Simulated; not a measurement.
# ScAg3 (Fm-3m): test of the smearing width

How much does the smearing width move the energy of ScAg3 (Fm-3m)? A script is to give a test of the smearing width; the system is ScAg3 (Fm-3m).

All numbers are computed with an electronic-structure code through its Python package. Level of theory: DFT PBEsol, plane waves, PAW.

### 1 The structure

Symmetry: Fm-3m, No. 225, cubic system. The conventional cell has a = 6.640 Å, b = 6.640 Å, c = 6.640 Å, α = 90.00°, β = 90.00°, γ = 90.00°. Around Sc (site symmetry m-3m) lie 8 Ag at 2.88 Å. Ag (site symmetry -43m) is surrounded by 4 Sc at 2.88 Å and 4 Ag at 2.88 Å. Ag (site symmetry m-3m) is surrounded by 8 Ag at 2.88 Å.

No structure file is read: the coordinates are typed or built in the script.

### 2 The script

smear_scag3.py

```python
'''How the energy of ScAg3 depends on the smearing.'''

import warnings

import dft
import matplotlib.pyplot as plt


def main() -> None:
    warnings.simplefilter('ignore', dft.DeckWarning)

    lattice = dft.Lattice.of(
        [0.0, 3.31988, 3.31988],
        [3.31988, 0.0, 3.31988],
        [3.31988, 3.31988, 0.0],
    )
    sites = [
        ('Sc', [0.0, 0.0, 0.0]),
        ('Ag', [0.25, 0.25, 0.25]),
        ('Ag', [0.75, 0.75, 0.75]),
        ('Ag', [0.5, 0.5, 0.5]),
    ]
    xtal = dft.Crystal(lattice=lattice)
    for symbol, position in sites:
        xtal = xtal.atom(symbol, position)

    model = (
        xtal.calculation()
        .functional(dft.Functional.PBESOL)
        .kpoints(6, 6, 6)
    )

    rows = []
    for value in [0.3, 0.2, 0.1, 0.05]:
        r = model.occupations('gaussian', width=value).run().report
        rows.append((value, r['free_energy_ev'] / len(r['lattice']['sites']), r['n_iterations'], r['n_kpoints']))

    print('  width (eV)   F/atom (eV)    iterations      k-points')
    for row in rows:
        print(f'{str(row[0]):>12s}  {row[1]:12.5f}  {row[2]:12d}  {row[3]:12d}')

    # differences from the last row
    for row in rows[:-1]:
        shift = 1000 * (row[1] - rows[-1][1])
        print(f'{row[0]}: {shift:+.2f} meV/atom' + ('  (within 1 meV)' if abs(shift) < 1 else ''))
    plt.figure(figsize=(4.5, 3))
    plt.plot([str(row[0]) for row in rows], [1000 * (row[1] - rows[-1][1]) for row in rows], 'o-')
    plt.xlabel('width (eV)')
    plt.ylabel('F - F(last) (meV/atom)')
    plt.tight_layout()
    plt.savefig('smear.png', dpi=100)


if __name__ == '__main__':
    main()
```

### 3 What the engine is handed

The engine receives this input (first run):

```yaml
crystal:
  lattice:
    - [0.0, 3.31988, 3.31988]
    - [3.31988, 0.0, 3.31988]
    - [3.31988, 3.31988, 0.0]
  atoms:
    - { symbol: Sc, position: [0.0, 0.0, 0.0] }
    - { symbol: Ag, position: [0.25, 0.25, 0.25] }
    - { symbol: Ag, position: [0.75, 0.75, 0.75] }
    - { symbol: Ag, position: [0.5, 0.5, 0.5] }
kpoints:
  mp_grid:
    grid: [6, 6, 6]
hamiltonian:
  xc: pbesol
scf:
  occupations:
    method: gaussian
    width: 0.3
```

### 4 Launch

Run with:

```bash
$ python smear_scag3.py
```

The program printed:

```text
  width (eV)   F/atom (eV)    iterations      k-points
         0.3   -6169.74352             7            16
         0.2   -6169.73506             7            16
         0.1   -6169.73001             7            16
        0.05   -6169.72861             7            16
0.3: -14.90 meV/atom
0.2: -6.44 meV/atom
0.1: -1.39 meV/atom
```

Wall time 9 s (1 thread of Arm Neoverse V2, shared host); peak memory 0.44 GiB.

### 5 What changed from run to run

The engine's inputs for the other runs:

Run 2, against run 1:

```diff
@@ -19 +19 @@
-    width: 0.3
+    width: 0.2
```

Run 3, against run 1:

```diff
@@ -19 +19 @@
-    width: 0.3
+    width: 0.1
```

Run 4, against run 1:

```diff
@@ -19 +19 @@
-    width: 0.3
+    width: 0.05
```

### 6 Run by run

The 4 runs, in the order started:

```csv
run,width (eV),energy from run 4 (meV/atom),the same at zero width (meV/atom),SCF cycles,CPU time (s)
1,0.3,-14.90,-0.27,7,1.8
2,0.2,-6.44,-0.21,7,1.7
3,0.1,-1.39,-0.17,7,1.7
4,0.05,0.00,0.00,7,1.9
```

Energies are free energies F = E - TS of the smeared occupations. 

### 7 Outcome

| quantity | value |
| --- | --- |
| runs compared | 4 |
| last run but one, from the last | -1.39 meV/atom |
| within 5 meV/atom of the last run from | 0.1 |

**Reading.** Going from 0.05 to 0.3 eV changes F by -14.9 meV an atom. With this scheme F falls roughly as the square of the width; the report's estimate for zero width (energy_sigma0_ev) moves by only -0.3 meV. Reading the output:
- The mesh is modest for a metal, so energies can be off by several to tens of meV an atom and pressures by half a GPa or more; differences at equal mesh fare better.
- The free energy holds a sizeable smearing term, which stands for no physical temperature.
- The narrowest width needs the finest mesh, so the last row is no converged reference.
- The structure comes from a database of computed cells and needn't be a stable or known phase.
